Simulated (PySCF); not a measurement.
**Th⁵⁰⁺, Th⁵¹⁺: ionisation energy in even-tempered 17s11p8d4f3g**

Wanted: the ionisation energy of thorium, up a ladder of methods.

The numbers are computed with PySCF 2.14.0 (unrestricted determinants in a Gaussian basis, no spin-orbit coupling in the energies), except any that are marked as measured or tabulated.

## (1) The atom as given

- Element: thorium (Z = 90)
- Basis: an even-tempered Gaussian basis (17 s from 6.6 bohr⁻², ratio 2.5; 11 p from 8.6 bohr⁻², ratio 2.5; 8 d from 8.6 bohr⁻², ratio 2.5; 4 f from 37 bohr⁻², ratio 2.7; 3 g from 55 bohr⁻², ratio 2.7)
- Hamiltonian: no relativity, point nucleus
- State 1: Th⁵⁰⁺: [Kr] 4d4, high-spin 5D determinant
- State 2: Th⁵¹⁺: [Kr] 4d3, high-spin 4F determinant
- Methods: UHF, LDA, PBE, PBE0, r2SCAN, revPBE, TPSS, MP2
- Core shells frozen in the correlated runs: outer shells: [Ar] 3d10 (for Th⁵⁰⁺)

Outer shells as boxes (Hund's rule):

Th50+ [Kr] 4d4
```
[Kr] core
4d [↑ ][↑ ][↑ ][↑ ][  ]
```

Th51+ [Kr] 4d3
```
[Kr] core
4d [↑ ][↑ ][↑ ][  ][  ]
```

The runs were made by one driver on top of PySCF. The scripts below sum up each run's settings (the driver also hands on starting orbitals that pick excited configurations, and frozen orbitals as a list rather than a count), and the logs come from the driver's own runs. The driver starts from symmetry-adapted Hartree-Fock orbitals, holds the occupation by maximum overlap and uses a logarithmic radial grid for functionals, so a plain start would take other cycles.

The integrals over 145 functions and the set-up took 0.91 s of CPU time.

## (2) Th⁵⁰⁺, method by method

**UHF**

input.py reads:

```python
from pyscf import gto, scf, dft, mp, cc
mol = gto.M(atom="Th 0 0 0", charge=50, spin=4, symmetry="D2h",
            basis=gto.etbs([(0, 17, 6.6, 2.5), (1, 11, 8.6, 2.5), (2, 8, 8.6, 2.5), (3, 4, 37, 2.7), (4, 3, 55, 2.7)]))
mf = scf.UHF(mol)
mf.irrep_nelec = {'Ag': (7, 6), 'B1g': (2, 1), 'B2g': (2, 1), 'B3g': (2, 1), 'B1u': (3, 3), 'B2u': (3, 3), 'B3u': (3, 3)}
mf.kernel()
```

The log of the run:

```text
damping factor = 0
level_shift factor = 0
DIIS = <class 'pyscf.scf.diis.CDIIS'>
diis_start_cycle = 1
diis_space = 10
diis_damp = 0
SCF conv_tol = 1e-09
SCF conv_tol_grad = None
number electrons alpha = 22  beta = 18
cycle= 1 E= -22572.2473290791  delta_E= -0.00704  |g|= 0.0517  |ddm|= 0.0399
cycle= 2 E= -22572.247423899  delta_E= -9.48e-05  |g|= 0.00683  |ddm|= 0.0057
cycle= 3 E= -22572.2474261186  delta_E= -2.22e-06  |g|= 0.000359  |ddm|= 0.00111
cycle= 4 E= -22572.247426125  delta_E= -6.35e-09  |g|= 2.69e-05  |ddm|= 6.45e-05
cycle= 5 E= -22572.247426125  delta_E= -7.28e-12  |g|= 1.86e-06  |ddm|= 3.73e-06
converged SCF energy = -22572.247426125  <S^2> = 6.0002577  2S+1 = 5.0001031
```

CPU time 15 s on a shared host, the integrals not counted.

The occupied shells:

| shell | electrons | mean orbital energy (eV) | spread (eV) | rms radius (bohr) |
| --- | --- | --- | --- | --- |
| 1s α | 1 | -99153.3 | 0 | 0.0194 |
| 1s β | 1 | -99152.8 | 0 | 0.0194 |
| 2s α | 1 | -19368.0 | 0 | 0.0761 |
| 2s β | 1 | -19355.0 | 0 | 0.0761 |
| 2p α | 3 | -18789.9 | 0.710 | 0.0653 |
| 2p β | 3 | -18777.0 | 3.133 | 0.0653 |
| 3s α | 1 | -6695.9 | 0 | 0.184 |
| 3s β | 1 | -6688.7 | 0 | 0.184 |
| 3p α | 3 | -6421.7 | 2.994 | 0.176 |
| 3p β | 3 | -6414.9 | 4.913 | 0.176 |
| 3d α | 5 | -5925.3 | 7.717 | 0.153 |
| 3d β | 5 | -5913.2 | 5.564 | 0.153 |
| 4s α | 1 | -3180.1 | 0 | 0.366 |
| 4s β | 1 | -3152.9 | 0 | 0.366 |
| 4p α | 3 | -3052.9 | 4.051 | 0.362 |
| 4p β | 3 | -3018.9 | 6.586 | 0.362 |
| 4d α | 4 | -2831.2 | 5.690 | 0.346 |

⟨S²⟩ = 6.000, ⟨L²⟩ = 6.00.

Spin-orbit constants on these orbitals (cm⁻¹; bare nucleus, screened nucleus, mean field): 4d 167300, 148700, 146200. To first order in LS coupling the lowest level has J = 0 and lies 27.2 eV below the centre of the term.

A non-relativistic calculation at this Z misses sizeable relativistic shifts. Spin-orbit coupling is strong in this species (close to jj coupling), so the high-spin LS determinant is a model state, not a physical level.

**LDA**

input.py differs from the last one in:

```diff
@@ -3,3 +3,3 @@
             basis=gto.etbs([(0, 17, 6.6, 2.5), (1, 11, 8.6, 2.5), (2, 8, 8.6, 2.5), (3, 4, 37, 2.7), (4, 3, 55, 2.7)]))
-mf = scf.UHF(mol)
+mf = dft.UKS(mol, xc="LDA,VWN")
 mf.irrep_nelec = {'Ag': (7, 6), 'B1g': (2, 1), 'B2g': (2, 1), 'B3g': (2, 1), 'B1u': (3, 3), 'B2u': (3, 3), 'B3u': (3, 3)}
```

The log of the run:

```text
damping factor = 0
level_shift factor = 0
DIIS = <class 'pyscf.scf.diis.CDIIS'>
diis_start_cycle = 1
diis_space = 10
diis_damp = 0
SCF conv_tol = 1e-09
SCF conv_tol_grad = None
number electrons alpha = 22  beta = 18
XC functionals = LDA,VWN
    P. A. M. Dirac.,  Math. Proc. Cambridge Philos. Soc. 26, 376 (1930)
    F. Bloch.,  Z. Phys. 57, 545 (1929)
    S. H. Vosko, L. Wilk, and M. Nusair.,  Can. J. Phys. 58, 1200 (1980)
cycle= 1 E= -22563.0181436359  delta_E= -0.0349  |g|= 0.079  |ddm|= 0.157
cycle= 2 E= -22563.0181676615  delta_E= -2.4e-05  |g|= 0.00751  |ddm|= 0.00279
cycle= 3 E= -22563.0181678994  delta_E= -2.38e-07  |g|= 0.000505  |ddm|= 0.000277
cycle= 4 E= -22563.018167901  delta_E= -1.54e-09  |g|= 1.92e-05  |ddm|= 3.87e-05
cycle= 5 E= -22563.018167901  delta_E= 2.55e-11  |g|= 1.83e-07  |ddm|= 1.55e-06
converged SCF energy = -22563.018167901  <S^2> = 6.0000177  2S+1 = 5.0000071
```

CPU time 2.4 s on a shared host, the integrals not counted.

**PBE**

input.py reads:

```python
from pyscf import gto, scf, dft, mp, cc
mol = gto.M(atom="Th 0 0 0", charge=50, spin=4, symmetry="D2h",
            basis=gto.etbs([(0, 17, 6.6, 2.5), (1, 11, 8.6, 2.5), (2, 8, 8.6, 2.5), (3, 4, 37, 2.7), (4, 3, 55, 2.7)]))
mf = dft.UKS(mol, xc="PBE")
mf.irrep_nelec = {'Ag': (7, 6), 'B1g': (2, 1), 'B2g': (2, 1), 'B3g': (2, 1), 'B1u': (3, 3), 'B2u': (3, 3), 'B3u': (3, 3)}
mf.kernel()
```

The log of the run:

```text
damping factor = 0
level_shift factor = 0
DIIS = <class 'pyscf.scf.diis.CDIIS'>
diis_start_cycle = 1
diis_space = 10
diis_damp = 0
SCF conv_tol = 1e-09
SCF conv_tol_grad = None
number electrons alpha = 22  beta = 18
XC functionals = PBE
    J. P. Perdew, K. Burke, and M. Ernzerhof.,  Phys. Rev. Lett. 77, 3865 (1996)
    J. P. Perdew, K. Burke, and M. Ernzerhof.,  Phys. Rev. Lett. 78, 1396 (1997)
    J. P. Perdew, K. Burke, and M. Ernzerhof.,  Phys. Rev. Lett. 77, 3865 (1996)
    J. P. Perdew, K. Burke, and M. Ernzerhof.,  Phys. Rev. Lett. 78, 1396 (1997)
cycle= 1 E= -22573.4610794448  delta_E= -0.0236  |g|= 0.0471  |ddm|= 0.116
cycle= 2 E= -22573.461097233  delta_E= -1.78e-05  |g|= 0.00361  |ddm|= 0.00441
cycle= 3 E= -22573.4610973465  delta_E= -1.14e-07  |g|= 0.00039  |ddm|= 0.000368
cycle= 4 E= -22573.4610973473  delta_E= -7.75e-10  |g|= 8.57e-06  |ddm|= 2.33e-05
converged SCF energy = -22573.4610973473  <S^2> = 6.0000327  2S+1 = 5.0000131
```

It used 2.7 s of CPU time after the integrals (shared host).

**PBE0**

input.py reads:

```python
from pyscf import gto, scf, dft, mp, cc
mol = gto.M(atom="Th 0 0 0", charge=50, spin=4, symmetry="D2h",
            basis=gto.etbs([(0, 17, 6.6, 2.5), (1, 11, 8.6, 2.5), (2, 8, 8.6, 2.5), (3, 4, 37, 2.7), (4, 3, 55, 2.7)]))
mf = dft.UKS(mol, xc="PBE0")
mf.irrep_nelec = {'Ag': (7, 6), 'B1g': (2, 1), 'B2g': (2, 1), 'B3g': (2, 1), 'B1u': (3, 3), 'B2u': (3, 3), 'B3u': (3, 3)}
mf.kernel()
```

The log of the run:

```text
damping factor = 0
level_shift factor = 0
DIIS = <class 'pyscf.scf.diis.CDIIS'>
diis_start_cycle = 1
diis_space = 10
diis_damp = 0
SCF conv_tol = 1e-09
SCF conv_tol_grad = None
number electrons alpha = 22  beta = 18
XC functionals = PBE0
    C. Adamo and V. Barone.,  J. Chem. Phys. 110, 6158 (1999)
    M. Ernzerhof and G. E. Scuseria.,  J. Chem. Phys. 110, 5029 (1999)
cycle= 1 E= -22573.7516559126  delta_E= -0.0152  |g|= 0.0417  |ddm|= 0.0875
cycle= 2 E= -22573.7516680643  delta_E= -1.22e-05  |g|= 0.00208  |ddm|= 0.00379
cycle= 3 E= -22573.751668113  delta_E= -4.87e-08  |g|= 0.00029  |ddm|= 0.000213
cycle= 4 E= -22573.7516681136  delta_E= -5.46e-10  |g|= 1.76e-05  |ddm|= 1.99e-05
converged SCF energy = -22573.7516681136  <S^2> = 6.0000673  2S+1 = 5.0000269
```

CPU time 5.3 s on a shared host, the integrals not counted.

**r2SCAN**

input.py reads:

```python
from pyscf import gto, scf, dft, mp, cc
mol = gto.M(atom="Th 0 0 0", charge=50, spin=4, symmetry="D2h",
            basis=gto.etbs([(0, 17, 6.6, 2.5), (1, 11, 8.6, 2.5), (2, 8, 8.6, 2.5), (3, 4, 37, 2.7), (4, 3, 55, 2.7)]))
mf = dft.UKS(mol, xc="R2SCAN")
mf.irrep_nelec = {'Ag': (7, 6), 'B1g': (2, 1), 'B2g': (2, 1), 'B3g': (2, 1), 'B1u': (3, 3), 'B2u': (3, 3), 'B3u': (3, 3)}
mf.kernel()
```

The log of the run:

```text
damping factor = 0
level_shift factor = 0
DIIS = <class 'pyscf.scf.diis.CDIIS'>
diis_start_cycle = 1
diis_space = 10
diis_damp = 0
SCF conv_tol = 1e-09
SCF conv_tol_grad = None
number electrons alpha = 22  beta = 18
XC functionals = R2SCAN
    J. W. Furness, A. D. Kaplan, J. Ning, J. P. Perdew, and J. Sun.,  J. Phys. Chem. Lett. 11, 8208-8215 (2020)
    J. W. Furness, A. D. Kaplan, J. Ning, J. P. Perdew, and J. Sun.,  J. Phys. Chem. Lett. 11, 9248-9248 (2020)
    J. W. Furness, A. D. Kaplan, J. Ning, J. P. Perdew, and J. Sun.,  J. Phys. Chem. Lett. 11, 8208-8215 (2020)
    J. W. Furness, A. D. Kaplan, J. Ning, J. P. Perdew, and J. Sun.,  J. Phys. Chem. Lett. 11, 9248-9248 (2020)
cycle= 1 E= -22574.1085773523  delta_E= -0.0128  |g|= 0.0481  |ddm|= 0.107
cycle= 2 E= -22574.108590614  delta_E= -1.33e-05  |g|= 0.00469  |ddm|= 0.00163
cycle= 3 E= -22574.1085907332  delta_E= -1.19e-07  |g|= 0.00043  |ddm|= 0.00028
cycle= 4 E= -22574.1085907341  delta_E= -9.35e-10  |g|= 1.25e-05  |ddm|= 2.47e-05
converged SCF energy = -22574.1085907341  <S^2> = 6.0000937  2S+1 = 5.0000375
```

CPU time 7.1 s on a shared host, the integrals not counted.

**revPBE**

input.py reads:

```python
from pyscf import gto, scf, dft, mp, cc
mol = gto.M(atom="Th 0 0 0", charge=50, spin=4, symmetry="D2h",
            basis=gto.etbs([(0, 17, 6.6, 2.5), (1, 11, 8.6, 2.5), (2, 8, 8.6, 2.5), (3, 4, 37, 2.7), (4, 3, 55, 2.7)]))
mf = dft.UKS(mol, xc="PBE_R,PBE")
mf.irrep_nelec = {'Ag': (7, 6), 'B1g': (2, 1), 'B2g': (2, 1), 'B3g': (2, 1), 'B1u': (3, 3), 'B2u': (3, 3), 'B3u': (3, 3)}
mf.kernel()
```

The log of the run:

```text
damping factor = 0
level_shift factor = 0
DIIS = <class 'pyscf.scf.diis.CDIIS'>
diis_start_cycle = 1
diis_space = 10
diis_damp = 0
SCF conv_tol = 1e-09
SCF conv_tol_grad = None
number electrons alpha = 22  beta = 18
XC functionals = PBE_R,PBE
    Y. Zhang and W. Yang.,  Phys. Rev. Lett. 80, 890 (1998)
    J. P. Perdew, K. Burke, and M. Ernzerhof.,  Phys. Rev. Lett. 77, 3865 (1996)
    J. P. Perdew, K. Burke, and M. Ernzerhof.,  Phys. Rev. Lett. 78, 1396 (1997)
cycle= 1 E= -22573.9321825571  delta_E= -0.0229  |g|= 0.0472  |ddm|= 0.11
cycle= 2 E= -22573.9322005345  delta_E= -1.8e-05  |g|= 0.00387  |ddm|= 0.00457
cycle= 3 E= -22573.9322006603  delta_E= -1.26e-07  |g|= 0.000437  |ddm|= 0.000391
cycle= 4 E= -22573.9322006613  delta_E= -9.68e-10  |g|= 7.79e-06  |ddm|= 2.53e-05
converged SCF energy = -22573.9322006613  <S^2> = 6.0000348  2S+1 = 5.0000139
```

It used 2.8 s of CPU time after the integrals (shared host).

**TPSS**

input.py reads:

```python
from pyscf import gto, scf, dft, mp, cc
mol = gto.M(atom="Th 0 0 0", charge=50, spin=4, symmetry="D2h",
            basis=gto.etbs([(0, 17, 6.6, 2.5), (1, 11, 8.6, 2.5), (2, 8, 8.6, 2.5), (3, 4, 37, 2.7), (4, 3, 55, 2.7)]))
mf = dft.UKS(mol, xc="TPSS")
mf.irrep_nelec = {'Ag': (7, 6), 'B1g': (2, 1), 'B2g': (2, 1), 'B3g': (2, 1), 'B1u': (3, 3), 'B2u': (3, 3), 'B3u': (3, 3)}
mf.kernel()
```

The log of the run:

```text
damping factor = 0
level_shift factor = 0
DIIS = <class 'pyscf.scf.diis.CDIIS'>
diis_start_cycle = 1
diis_space = 10
diis_damp = 0
SCF conv_tol = 1e-09
SCF conv_tol_grad = None
number electrons alpha = 22  beta = 18
XC functionals = TPSS
    J. Tao, J. P. Perdew, V. N. Staroverov, and G. E. Scuseria.,  Phys. Rev. Lett. 91, 146401 (2003)
    J. P. Perdew, J. Tao, V. N. Staroverov, and G. E. Scuseria.,  J. Chem. Phys. 120, 6898 (2004)
    J. Tao, J. P. Perdew, V. N. Staroverov, and G. E. Scuseria.,  Phys. Rev. Lett. 91, 146401 (2003)
    J. P. Perdew, J. Tao, V. N. Staroverov, and G. E. Scuseria.,  J. Chem. Phys. 120, 6898 (2004)
cycle= 1 E= -22573.5728269899  delta_E= -0.0158  |g|= 0.0535  |ddm|= 0.0981
cycle= 2 E= -22573.5728427393  delta_E= -1.57e-05  |g|= 0.00486  |ddm|= 0.00216
cycle= 3 E= -22573.5728428486  delta_E= -1.09e-07  |g|= 0.000321  |ddm|= 0.000182
cycle= 4 E= -22573.5728428492  delta_E= -5.75e-10  |g|= 1.09e-05  |ddm|= 2.31e-05
converged SCF energy = -22573.5728428492  <S^2> = 6.0000487  2S+1 = 5.0000195
```

CPU time 7.1 s on a shared host, the integrals not counted.

**MP2 (outer shells)**

input.py reads:

```python
from pyscf import gto, scf, dft, mp, cc
mol = gto.M(atom="Th 0 0 0", charge=50, spin=4, symmetry="D2h",
            basis=gto.etbs([(0, 17, 6.6, 2.5), (1, 11, 8.6, 2.5), (2, 8, 8.6, 2.5), (3, 4, 37, 2.7), (4, 3, 55, 2.7)]))
mf = scf.UHF(mol)
mf.irrep_nelec = {'Ag': (7, 6), 'B1g': (2, 1), 'B2g': (2, 1), 'B3g': (2, 1), 'B1u': (3, 3), 'B2u': (3, 3), 'B3u': (3, 3)}
mf.kernel()
mp.UMP2(mf, frozen=14).kernel()
```

No log was kept for this step.

It used 3.1 s of CPU time after the integrals (shared host).

With 12 electrons correlated, the MP2 correlation energy is -0.29658 hartree (-0.09965 same spin, -0.19693 opposite spin); the SCS form gives -0.26954. Largest pairs of shells: 4p-4d -0.1202, 4p-4p -0.1104, 4s-4p -0.0226, 4d-4d -0.0216, 4s-4d -0.0172.

Radial density 4πr²ρ of Th⁵⁰⁺ at UHF:

| r (bohr) | density | spin density |
| --- | --- | --- |
| 0.000327 | 0.666 | 0.000 |
| 0.000550 | 1.81 | 0.000 |
| 0.000925 | 4.79 | 0.000 |
| 0.00156 | 12.1 | 0.000 |
| 0.00262 | 28.3 | 0.000 |
| 0.00440 | 58.1 | 0.000 |
| 0.00740 | 96.7 | 0.000 |
| 0.0125 | 117 | 0.005 |
| 0.0209 | 109 | 0.072 |
| 0.0352 | 139 | 0.698 |
| 0.0593 | 160 | 3.805 |
| 0.0997 | 139 | 6.614 |
| 0.168 | 117 | -0.079 |
| 0.282 | 56.3 | 15.736 |
| 0.474 | 17.5 | 4.777 |
| 0.798 | 0.128 | 0.043 |

(Part 1 of 2 ends here.)
